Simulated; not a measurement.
# ThPtSi (ThSiPt-type): Hubbard U from linear response, part 2 of 4

Aim: compute U for the open shells of ThPtSi (ThSiPt-type) from the response of their occupations, under several protocols, and apply it.

DFT with U by linear response, scalar-relativistic, plane waves, PAW.

### Step 3. PBE, self-consistent, started from U = 0, 2×2×2 q-mesh, all-electron orthogonalised atomic projectors

input.yaml reads:

```yaml
crystal:
  lattice:
    - [-1.9976110143, 2.1014109203, 7.6581806406]
    - [1.9976110143, -2.1014109203, 7.6581806406]
    - [1.9976110143, 2.1014109203, -7.6581806406]
  atoms:
    - { symbol: Pt, position: [0.6937687064, 0.9437687064, 0.75] }
    - { symbol: Pt, position: [0.3062312936, 0.0562312936, 0.25] }
    - { symbol: Si, position: [0.5387849082, 0.7887849082, 0.75] }
    - { symbol: Si, position: [0.4612150918, 0.2112150918, 0.25] }
    - { symbol: Th, position: [0.1218425905, 0.3718425905, 0.75] }
    - { symbol: Th, position: [0.8781574095, 0.6281574095, 0.25] }
basis:
  ecutwfc: 420
  ecutrho_ratio: 4
kpoints:
  mp_grid: { grid: [8, 8, 8] }
hamiltonian:
  xc: pbe
  hubbard:
    sites: [{ species: Th, l: f, u_eff: self-consistent }]
    lr: { qmesh: [2, 2, 2], max_cycles: 8 }
scf:
  occupations: { method: gaussian, width: 0.05 }
output:
  forces: true
  stress: true
  eigenvalues: true
  populations: true
  hubbard: { sites: [{ species: Th, l: f }] }
  dos: { projected: true, de: 0.02 }
  write_density: true
  write_potential: true
  elf: true
  volumetric_format: npy
```

Run with:

```
> dft run input.yaml --threads 8 --pin off --max-ram 12288MiB --backend cpu --events-out ev --progress --plain --runs-dir out
```

The log of the run:

```text
Warning: output.stress: scf.convergence.dr2_threshold = 1e-7 eV (the SCF's general default) is looser than the 6e-10 eV advised for a printed stress (1e-10 eV for each atom of the cell: 6). What an SCF threshold leaves in a stress goes as its square root, and in the free energy as the threshold itself, and one threshold admits the most on a small cell: of the crystals measured, under no hybrid functional and no lock of the moments, on runs that ended without the residual-converged pass, on stresses that held no estimate of that error, the worst erred by over 100 MPa in a component at 1e-7 eV an atom and by under 5 at 1e-10. Set scf.convergence.dr2_threshold to 6e-10 eV or tighter. The threshold is an SCF's pass mark: one that does not reach it within its budget of iterations ends unconverged, or closes short of it on a stop that the run arms, and scf.convergence.dr2_threshold's page says what that costs each kind of run
Warning: RAYON_NUM_THREADS=8 ignored (pool sized by the plan → 8); use --threads N
basis.fft_grid_basis auto: the FFT boxes are laid along the combinations [[1, -1, 0], [0, 1, 0], [0, 1, 1]] of the cell's own vectors, 5.799, 8.189 and 3.995 Å long. The dense box has 40×60×27 points. Along the cell's own vectors, as sized, it would have 60×60×60, 3.33 times as many. Of the 8 symmetry operations that the crystal satisfies within crystal.symmetry.tolerance (time reversal apart; of a slab, those that keep its plane) the dense box along the cell's own vectors carries 8, and the one as laid loses 6 of those. basis.fft_grid_basis: typed keeps the cell's own vectors: state it where this run's energies or levels are differenced outside the engine with another run's, or held beside a run that keeps those vectors. Those combinations have planes normal to reciprocal vector 3, as the cell's own vectors have. Each planar average written beside output.write_density, output.write_potential has a row for each plane of the box: 27. The volumetric files lie along those combinations, not along the cell's own vectors: a cube or XSF file states them, and fields.json those of NumPy files.
Pt: projections on atomic orbitals take those of the free atom [Kr 4d10 4f14] 5s2 5p6 5d9 6s1, of charge +0.00 (hamiltonian.pseudopotentials.projection_atoms); the dataset's partial waves leave at most 9.1e-5 of an orbital's norm unspanned inside its sphere
Si: projections on atomic orbitals take those of the free atom [Ne] 3s2 3p2, of charge +0.00 (hamiltonian.pseudopotentials.projection_atoms); the dataset's partial waves leave at most 6.1e-8 of an orbital's norm unspanned inside its sphere
Th: projections on atomic orbitals take those of the free atom [Xe 4f14 5d10] 5f0 6s2 6p6 6d2 7s2, of charge +0.00 (hamiltonian.pseudopotentials.projection_atoms); the dataset's partial waves leave at most 9.8e-5 of an orbital's norm unspanned inside its sphere
Engine: dft, aarch64-unknown-linux-gnu
Pseudopotentials: kind: paw
Pseudopotential: Pt, paw, valence charge 18, recommended cutoff 420 eV (normal), Pt.paw
Pseudopotential: Si, paw, valence charge 4, recommended cutoff 420 eV (normal), Si.paw
Pseudopotential: Th, paw, valence charge 12, recommended cutoff 420 eV (normal), Th.paw
Functional definition: PBE
  parameter kappa = 0.804
  parameter beta = 0.06672455060314922
  exchange = pbe_x(kappa = kappa, mu = beta*pi^2/3)
  correlation = pbe_c(beta = beta)
davidson cushion auto → on  (block headroom 7 < Hubbard manifold empty extent 14; pin scf.eigensolver.cushion to override)
LR-U cycle 1: input U_eff = [0.000, 0.000] eV
Crystal: 6 atoms, lattice volume = 128.590 Å³
Basis set: ecut = 420 eV, 2509 PW (Γ), FFT grids on a1−a2, a2, a2+a3, exchange–correlation on 80×120×54 points (8 copies of the dense FFT grid, shifted against one another)
Bands: 41, of which v1, the nominal top of the filled ones, is band 34 counted from 1 (33 counted from 0)
Symmetry: 8 space group operations
Space group: Imma (ITA 74), of the structure as read, at distance tolerance 5.0e-5 Å
k-points: 95 of 512
Non-local potential: Pt, projectors of the file, l = 0: 3, l = 1: 2, l = 2: 2, l = 3: 1
Non-local potential: Si, projectors of the file, l = 0: 2, l = 1: 2, l = 2: 2
Non-local potential: Th, projectors of the file, l = 0: 3, l = 1: 2, l = 2: 2, l = 3: 3
PAW form: soft (Blöchl's): semilocal exchange-correlation on the pseudo side does not see the compensation charge
PAW one-centre angular grid: Pt, 590 points (default); XC on 64 Gauss nodes
PAW one-centre angular grid: Si, 110 points (default); XC on 64 Gauss nodes
PAW one-centre angular grid: Th, 590 points (default); XC on 64 Gauss nodes
Initial density: superposition of atomic densities (chi_scale 0.1, normalization cell, long waves of neutral atoms under a Hubbard term (reshape's long-wave potential 0.13 eV rms, cloud 3.42 Å wide))
Initial wavefunctions: pseudopotential atomic-orbital guess
Functional: x = pbe(κ = 0.804, μ = 0.2195149727645171), c = pbe(β = 0.06672455060314922)
SCF iter   1: F=—  HF=-52812.466326 eV  |F-HF|=—  |Δ(HF+E_count)|=         —  Δρ=2.70e-1  dr2=3.26e2  ethr=1.00e-1  ⟨swp⟩=3.5  Hψ=12814  notcnv=0
preconditioner: auto → Kerker (q_TF=auto, 2.453 Å⁻¹)  [metal: Δε(μ)=0.008 eV  Ē_g=7.980 eV  σ=0.050 eV  W_gap=0.09  n_scr=32 (ndim 8)  ℏωp=22.7 eV  f_vac=0.000  D(μ)=9.34/eV (n_scr^D=112)]
SCF iter   2: F=—  HF=-52796.043313 eV  |F-HF|=—  |Δ(HF+E_count)|=    1.64e1  Δρ=1.07e-1  dr2=2.44e1  ethr=1.00e-1  ⟨swp⟩=5.0  Hψ=13087  notcnv=0
SCF iter   3: F=—  HF=-52792.195062 eV  |F-HF|=—  |Δ(HF+E_count)|=    3.85e0  Δρ=5.04e-2  dr2=6.97e0  ethr=3.60e-2  ⟨swp⟩=2.2  Hψ=8666  notcnv=0
SCF iter   4: F=—  HF=-52791.640911 eV  |F-HF|=—  |Δ(HF+E_count)|=   5.54e-1  Δρ=3.91e-2  dr2=5.47e0  ethr=1.02e-2  ⟨swp⟩=6.0  Hψ=12644  notcnv=0  defer=7
SCF iter   5: F=—  HF=-52791.149500 eV  |F-HF|=—  |Δ(HF+E_count)|=   4.91e-1  Δρ=1.82e-2  dr2=1.46e0  ethr=8.04e-3  ⟨swp⟩=2.1  Hψ=8658  notcnv=0  defer=3
SCF iter   6: F=—  HF=-52791.049047 eV  |F-HF|=—  |Δ(HF+E_count)|=   1.00e-1  Δρ=9.56e-3  dr2=3.83e-1  ethr=2.14e-3  ⟨swp⟩=2.9  Hψ=8781  notcnv=0  defer=7
iter 7 solved again at ethr=9.72e-6 eV; its pass at ethr=5.63e-4 eV (dr2=6.61e-3 eV) is discarded
SCF iter   7: F=—  HF=-52791.035129 eV  |F-HF|=—  |Δ(HF+E_count)|=   1.39e-2  Δρ=1.52e-3  dr2=5.40e-3  ethr=9.72e-6  ⟨swp⟩=4.5  Hψ=21944  notcnv=0  defer=2
eigensolver tolerance schedule: the retry pair's looser diagonalisation over-reported the residual by 0.22 of it (diagonalisation noise at 0.23 of the residual, at the tolerance the schedule requests for it); recorded, not acted on — ethr = c·dr2/N_el stays at c = 1.0e-1
SCF iter   8: F=—  HF=-52791.034478 eV  |F-HF|=—  |Δ(HF+E_count)|=   6.51e-4  Δρ=1.11e-3  dr2=4.24e-3  ethr=7.94e-6  ⟨swp⟩=3.1  Hψ=9283  notcnv=0  defer=3
SCF iter   9: F=—  HF=-52791.034042 eV  |F-HF|=—  |Δ(HF+E_count)|=   4.37e-4  Δρ=6.01e-4  dr2=1.44e-3  ethr=6.23e-6  ⟨swp⟩=2.0  Hψ=8016  notcnv=0  defer=1
[... 8 lines left out ...]
SCF 1 converged in 17 iterations: F = -52791.033911 eV  dr2 = 2.33e-12
NSCF: frozen V_eff on 95 k-points
NSCF: frozen V_eff on 300 k-points
DFPT response loops at q = (0, 0, -0.5) (fractional): preconditioner auto → Kerker (q_TF=auto, 2.453 Å⁻¹) (partly filled bands, converged f_vac=0.000); β = 1.00, the filter's whole step (`scf.mixing.beta` (0.50) is not read by the response loops under this deck's `scf.mixing.preconditioner`; to damp them name `kerker` or `kerker_dos`, under which they read `scf.mixing.beta`, and type it under 1.00, their step now; both keys bind the ground state too); Broyden in place of MSR1
NSCF: frozen V_eff on 300 k-points
DFPT response loops at q = (0, -0.5, 0) (fractional): mixed as the last ones told, above
NSCF: frozen V_eff on 300 k-points
DFPT response loops at q = (0, -0.5, -0.5) (fractional): mixed as the last ones told, above
NSCF: frozen V_eff on 95 k-points
DFPT response loops at q = (0, 0, 0) (fractional): mixed as the last ones told, above
NSCF: frozen V_eff on 190 k-points
DFPT response loops at q = (-0.5, -0.5, -0.5) (fractional): mixed as the last ones told, above
LR-U cycle 1: largest |computed − input| of the U and V asked for = 2.1502 eV
LR-U cycle 2: input U_eff = [2.150, 2.150] eV
Initial density: handed on by an earlier stage of this run
Initial wavefunctions: pseudopotential atomic-orbital guess (no wavefunctions were taken with the density)
[... 2 lines left out ...]
preconditioner: auto → Kerker (q_TF=auto, 2.453 Å⁻¹)  [metal: Δε(μ)=0.003 eV  Ē_g=9.105 eV  σ=0.050 eV  W_gap=0.03  n_scr=32 (ndim 8)  ℏωp=22.7 eV  f_vac=0.000  D(μ)=2.91/eV (n_scr^D=20)]
[... 12 lines left out ...]
SCF 2 converged in 12 iterations: F = -52789.956824 eV  dr2 = 2.64e-12
NSCF: frozen V_eff on 95 k-points
NSCF: frozen V_eff on 300 k-points
DFPT response loops at q = (0, 0, -0.5) (fractional): mixed as the last ones told, above
NSCF: frozen V_eff on 300 k-points
DFPT response loops at q = (0, -0.5, 0) (fractional): mixed as the last ones told, above
NSCF: frozen V_eff on 300 k-points
DFPT response loops at q = (0, -0.5, -0.5) (fractional): mixed as the last ones told, above
NSCF: frozen V_eff on 95 k-points
DFPT response loops at q = (0, 0, 0) (fractional): mixed as the last ones told, above
NSCF: frozen V_eff on 190 k-points
DFPT response loops at q = (-0.5, -0.5, -0.5) (fractional): mixed as the last ones told, above
LR-U cycle 2: largest |computed − input| of the U and V asked for = 0.2577 eV
LR-U cycle 3: input U_eff = [1.892, 1.892] eV
[... 2 lines left out ...]
preconditioner: auto → Kerker (q_TF=auto, 2.453 Å⁻¹)  [metal: Δε(μ)=0.034 eV  Ē_g=8.955 eV  σ=0.050 eV  W_gap=0.34  n_scr=32 (ndim 8)  ℏωp=22.7 eV  f_vac=0.000  D(μ)=2.30/eV (n_scr^D=12)]
[... 10 lines left out ...]
SCF 3 converged in 10 iterations: F = -52790.069999 eV  dr2 = 4.34e-12
NSCF: frozen V_eff on 95 k-points
NSCF: frozen V_eff on 300 k-points
DFPT response loops at q = (0, 0, -0.5) (fractional): mixed as the last ones told, above
NSCF: frozen V_eff on 300 k-points
DFPT response loops at q = (0, -0.5, 0) (fractional): mixed as the last ones told, above
NSCF: frozen V_eff on 300 k-points
DFPT response loops at q = (0, -0.5, -0.5) (fractional): mixed as the last ones told, above
NSCF: frozen V_eff on 95 k-points
DFPT response loops at q = (0, 0, 0) (fractional): mixed as the last ones told, above
NSCF: frozen V_eff on 190 k-points
DFPT response loops at q = (-0.5, -0.5, -0.5) (fractional): mixed as the last ones told, above
LR-U cycle 3: largest |computed − input| of the U and V asked for = 0.0316 eV
LR-U cycle 4: input U_eff = [1.924, 1.924] eV
[... 2 lines left out ...]
preconditioner: auto → Kerker (q_TF=auto, 2.453 Å⁻¹)  [metal: Δε(μ)=0.030 eV  Ē_g=8.973 eV  σ=0.050 eV  W_gap=0.31  n_scr=32 (ndim 8)  ℏωp=22.7 eV  f_vac=0.000  D(μ)=2.36/eV (n_scr^D=12)]
[... 8 lines left out ...]
SCF 4 converged in 8 iterations: F = -52790.055914 eV  dr2 = 1.17e-12
NSCF: frozen V_eff on 95 k-points
NSCF: frozen V_eff on 300 k-points
DFPT response loops at q = (0, 0, -0.5) (fractional): mixed as the last ones told, above
NSCF: frozen V_eff on 300 k-points
DFPT response loops at q = (0, -0.5, 0) (fractional): mixed as the last ones told, above
NSCF: frozen V_eff on 300 k-points
DFPT response loops at q = (0, -0.5, -0.5) (fractional): mixed as the last ones told, above
NSCF: frozen V_eff on 95 k-points
DFPT response loops at q = (0, 0, 0) (fractional): mixed as the last ones told, above
NSCF: frozen V_eff on 190 k-points
DFPT response loops at q = (-0.5, -0.5, -0.5) (fractional): mixed as the last ones told, above
LR-U cycle 4: largest |computed − input| of the U and V asked for = 0.0039 eV
LR-U result after 4 cycle(s), on the 2×2×2 q mesh at shift [0, 0, 0]:
  orbit [4, 5]: n₀ = 0.4615, χ₀ = -0.2018 eV⁻¹, χ = -0.1454 eV⁻¹, U = 1.920 eV (written back: yes)
  q = [0.0000, 0.0000, 0.0000], weight 0.1250: sites [4] shifted on 95 pairs of k-points with 41 bands, 5 passes, the loops' stops and last bands leave some 7.9e-5 eV⁻¹ in χ
  q = [0.0000, 0.0000, -0.5000], weight 0.2500: sites [4] shifted on 150 pairs of k-points with 41 bands, 5 passes, the loops' stops and last bands leave some 6.0e-5 eV⁻¹ in χ
  q = [0.0000, -0.5000, 0.0000], weight 0.2500: sites [4] shifted on 150 pairs of k-points with 41 bands, 6 passes, the loops' stops and last bands leave some 5.4e-5 eV⁻¹ in χ
  q = [0.0000, -0.5000, -0.5000], weight 0.2500: sites [4] shifted on 150 pairs of k-points with 41 bands, 5 passes, the loops' stops and last bands leave some 6.1e-5 eV⁻¹ in χ
  q = [-0.5000, -0.5000, -0.5000], weight 0.1250: sites [4] shifted on 95 pairs of k-points with 41 bands, 7 passes, the loops' stops and last bands leave some 5.3e-5 eV⁻¹ in χ
[... 1 line left out ...]
preconditioner: auto → Kerker (q_TF=auto, 2.453 Å⁻¹)  [metal: Δε(μ)=0.005 eV  Ē_g=8.485 eV  σ=0.050 eV  W_gap=0.06  n_scr=32 (ndim 8)  ℏωp=22.7 eV  f_vac=0.000  D(μ)=6.87/eV (n_scr^D=56)]
SCF iter   2: F=—  HF=-52792.887251 eV  |F-HF|=—  |Δ(HF+E_count)|=    1.65e1  Δρ=8.60e-2  dr2=1.49e1  ethr=3.10e-3  ⟨swp⟩=7.8  Hψ=17327  notcnv=0  defer=169
SCF iter   3: F=—  HF=-52790.726360 eV  |F-HF|=—  |Δ(HF+E_count)|=    2.16e0  Δρ=3.35e-2  dr2=3.68e0  ethr=3.10e-3  ⟨swp⟩=4.3  Hψ=8923  notcnv=0  defer=192
SCF iter   4: F=—  HF=-52790.289864 eV  |F-HF|=—  |Δ(HF+E_count)|=   4.36e-1  Δρ=2.14e-2  dr2=1.89e0  ethr=3.10e-3  ⟨swp⟩=5.2  Hψ=8706  notcnv=0  defer=192
SCF iter   5: F=—  HF=-52790.085038 eV  |F-HF|=—  |Δ(HF+E_count)|=   2.05e-1  Δρ=6.37e-3  dr2=2.39e-1  ethr=2.79e-3  ⟨swp⟩=2.6  Hψ=4774  notcnv=0  defer=193
SCF iter   6: F=—  HF=-52790.062145 eV  |F-HF|=—  |Δ(HF+E_count)|=   2.29e-2  Δρ=3.15e-3  dr2=4.02e-2  ethr=3.51e-4  ⟨swp⟩=3.4  Hψ=5161  notcnv=0  defer=199
SCF iter   7: F=—  HF=-52790.057862 eV  |F-HF|=—  |Δ(HF+E_count)|=   4.28e-3  Δρ=4.68e-4  dr2=1.52e-3  ethr=5.91e-5  ⟨swp⟩=2.9  Hψ=5543  notcnv=0  defer=197
SCF iter   8: F=—  HF=-52790.057660 eV  |F-HF|=—  |Δ(HF+E_count)|=   2.03e-4  Δρ=2.77e-4  dr2=2.31e-4  ethr=2.23e-6  ⟨swp⟩=2.2  Hψ=5240  notcnv=0  defer=197
SCF iter   9: F=—  HF=-52790.057629 eV  |F-HF|=—  |Δ(HF+E_count)|=   3.08e-5  Δρ=6.02e-5  dr2=2.21e-5  ethr=3.40e-7  ⟨swp⟩=2.0  Hψ=4921  notcnv=0  defer=197
SCF iter  10: F=—  HF=-52790.057635 eV  |F-HF|=—  |Δ(HF+E_count)|=   6.74e-6  Δρ=1.32e-5  dr2=4.27e-7  ethr=3.25e-8  ⟨swp⟩=2.3  Hψ=5423  notcnv=0  defer=197
SCF iter  11: F=-52790.057635 eV  HF=-52790.057635 eV  |F-HF|=3.39e-9  |Δ(HF+E_count)|=   5.55e-8  Δρ=1.37e-6  dr2=5.00e-9  ethr=1.47e-10  ⟨swp⟩=25.4  Hψ=38927  notcnv=0
SCF 5 converged in 11 iterations: F = -52790.057635 eV  dr2 = 5.00e-9
SCF converged after 11 iterations
Free energy (F): -52790.057635 eV
Harris-Foulkes:  -52790.057635 eV  (|F-HF|=3.39e-9)
Internal energy: -52790.054690 eV  (E = F + TS)
E sigma→0 (E₀):  -52790.056163 eV
Entropy (-TS):   -0.002945 eV (-0.491 meV/atom)
Fermi energy:    15.715050 eV
--- Per-component energies (eV) ---
  E_band       = -473.095254
  E_kinetic    = 1811.742168
  E_local      = -6426.073403  (includes V_loc(G=0)·N_el)
  E_nonlocal   = 760.338318
  E_hartree    = 2557.593838
  E_xc         = -1416.809246
  E_vxc        = -1060.780596  (∫ρ·V_xc dr)
  E_hubbard    = 0.855066  (on-site DFT+U / exact-exchange correction)
  E_vhub       = 0.823534  (the Hubbard potential's part of the band-sum identity)
  E_paw        = -44028.533956  (= ΣΔE_a)
  E_vpaw       = -674.338095  (= ΣTr[D̂ρ^β])
  E_aug_tail   = 0.000403  (compensation charges beyond the density's cutoff)
  E_ewald      = -6049.167877
  E_smearing   = -0.002945  (= −TS)
  E_closure    = -0.000000  (closes the sum)
  Σ components = -52790.057635   (vs F -52790.057635, Δ=0.00e0)
--- Forces (eV/Å), atoms counted from 1 ---
  atom   1  Pt    -0.00000000     0.00000000     0.09053073
  atom   2  Pt     0.00000000    -0.00000000    -0.09053073
  atom   3  Si    -0.00000000    -0.00000000     0.02193115
  atom   4  Si     0.00000000     0.00000000    -0.02193115
  atom   5  Th    -0.00000000    -0.00000000    -0.07095986
  atom   6  Th     0.00000000     0.00000000     0.07095986
  max |Σ_I F_I| component: 8.67e-19 eV/Å
--- Stress (GPa, compression-positive) ---
        1.514743       0.000000      -0.000000
        0.000000       1.594596      -0.000000
       -0.000000      -0.000000       0.163559
  P = ⅓ Tr σ = 1.0910 GPa (10.910 kbar)
--- Band table (eV; the first three rows and the last of 95) ---
  k-point 0: bands = ["-82.8721", "-82.8571", "-37.2240", "-37.1459", "-37.1192", "-37.0743", "-37.0454", "-36.9745", "-24.2648", "-24.2509", "-2.4684", "-2.0946", "-2.0696", "-2.0112", "-1.9261", "-1.8754", "4.7998", "8.3608", "9.6564", "10.8026", "10.9631", "11.0140", "11.4735", "11.6245", "11.7840", "12.0367", "12.2917", "12.7183", "12.7208", "13.1646", "13.7654", "14.4568", "14.9553", "15.3786", "16.5713", "17.1923", "17.2668", "17.2976", "17.7224", "18.1769", "18.2247"]
  k-point 1: bands = ["-82.8716", "-82.8576", "-37.2239", "-37.1638", "-37.0988", "-37.0737", "-37.0468", "-36.9773", "-24.2594", "-24.2467", "-2.4235", "-2.1664", "-2.1321", "-2.0359", "-1.9779", "-1.9703", "5.0905", "8.5466", "9.7777", "10.6294", "11.1103", "11.1836", "11.2583", "11.5436", "11.6635", "12.0791", "12.2962", "12.3292", "13.0055", "13.0072", "13.8283", "15.1308", "15.3225", "15.5337", "15.6567", "16.6863", "17.1976", "17.4209", "17.8147", "17.8631", "18.0244"]
  k-point 2: bands = ["-82.8699", "-82.8591", "-37.2233", "-37.1862", "-37.0716", "-37.0695", "-37.0509", "-36.9853", "-24.2470", "-24.2377", "-2.3432", "-2.2959", "-2.2572", "-2.1985", "-2.1436", "-1.9922", "5.6894", "8.4050", "10.0439", "10.4999", "10.8742", "11.2624", "11.4918", "11.5453", "11.9719", "12.2306", "12.4009", "12.4408", "12.7700", "13.0363", "13.8146", "14.3885", "14.8922", "15.9820", "16.3154", "16.5719", "16.9951", "17.1826", "17.7184", "17.8871", "18.1474"]
  k-point 94: bands = ["-82.8721", "-82.8572", "-37.2240", "-37.1459", "-37.1192", "-37.0743", "-37.0454", "-36.9746", "-24.2599", "-24.2558", "-2.3288", "-2.1718", "-2.1161", "-2.0476", "-1.9265", "-1.8747", "5.0130", "7.6134", "10.4992", "10.8513", "10.8985", "11.1354", "11.3925", "11.4792", "11.6594", "11.9347", "12.6472", "12.7065", "13.1112", "13.2033", "13.2258", "14.0990", "14.8969", "15.4741", "16.9255", "17.0528", "17.4408", "17.6617", "17.7612", "17.7621", "18.0521"]
Occupation matrices written to <dir>
--- Löwdin populations: 6 sites ---
  site symbol       q [e]
     0     Pt     17.8064
     1     Pt     17.8064
     2     Si      4.0623
     3     Si      4.0623
     4     Th     11.9254
     5     Th     11.9254
  spilling = 0.006054 (of n_electrons = 68.000000)
--- Occupation matrices: 2 shells (run DFT+U table (all-electron-ortho-atomic); ε = 4.23e-4) ---
  Th4 f_5F: site group C2v (mm2)
  Th4 f_5F -      Tr n = 0.2309  λ = 0.020 0.024 0.026 0.034 0.038 0.041 0.047  [xz2 0.65 B1(1.00) | yz2 0.72 B2(1.00) | z3 0.95 A1(1.00) | x(x2-3y2) 0.65 B1(1.00) | z(x2-y2) 0.95 A1(1.00) | xyz 1.00 A2(1.00) | y(3x2-y2) 0.72 B2(1.00)]
  Th5 f_5F: site group C2v (mm2)
  Th5 f_5F -      Tr n = 0.2309  λ = 0.020 0.024 0.026 0.034 0.038 0.041 0.047  [xz2 0.65 B1(1.00) | yz2 0.72 B2(1.00) | z3 0.95 A1(1.00) | x(x2-3y2) 0.65 B1(1.00) | z(x2-y2) 0.95 A1(1.00) | xyz 1.00 A2(1.00) | y(3x2-y2) 0.72 B2(1.00)]
  Tr n, λ and their labels are of the run-group-symmetrised matrices; stabiliser: 16 of 16 elements of G0×{1,Θ} (closed), max defect 2.0e-16 at τ = 9.0e-5
```

It took 10 min on 8 threads of Arm Neoverse V1, shared host; peak memory 2.5 GiB.

This gives: volume 21.432 Å³/atom, pressure 1.09 GPa, metallic.

U = χ0⁻¹ − χ⁻¹ is taken from the full response matrices; their on-site elements and the result:

| shell on atoms | occupation in the state that responds | χ0 (1/eV) | χ (1/eV) | U (eV) |
| --- | --- | --- | --- | --- |
| Th 5, 6 | 0.46 | -0.202 | -0.145 | 1.92 |

It took 4 cycles of U.

Counts of states by energy window, in eV from the Fermi level:

| from | to | total | Pt 5d | Th 6d | Si 3p | Th 5f |
| --- | --- | --- | --- | --- | --- | --- |
| -7 | -6 | 0.39 | 0.07 | 0.04 | 0.09 | 0.01 |
| -6 | -5 | 3.53 | 1.33 | 0.49 | 0.81 | 0.04 |
| -5 | -4 | 7.62 | 5.31 | 0.76 | 0.77 | 0.10 |
| -4 | -3 | 7.00 | 4.45 | 0.91 | 0.93 | 0.11 |
| -3 | -2 | 6.83 | 4.49 | 0.73 | 0.90 | 0.17 |
| -2 | -1 | 3.04 | 1.01 | 0.81 | 0.64 | 0.13 |
| -1 | 0 | 3.70 | 0.78 | 1.37 | 0.62 | 0.31 |
| 0 | 1 | 3.95 | 0.43 | 1.95 | 0.43 | 0.54 |

The projection uses the shells of the potentials' files: it has no valence p orbitals on Pt, so such weight is missing from the shares.

(Part 2 of 4 ends here.)
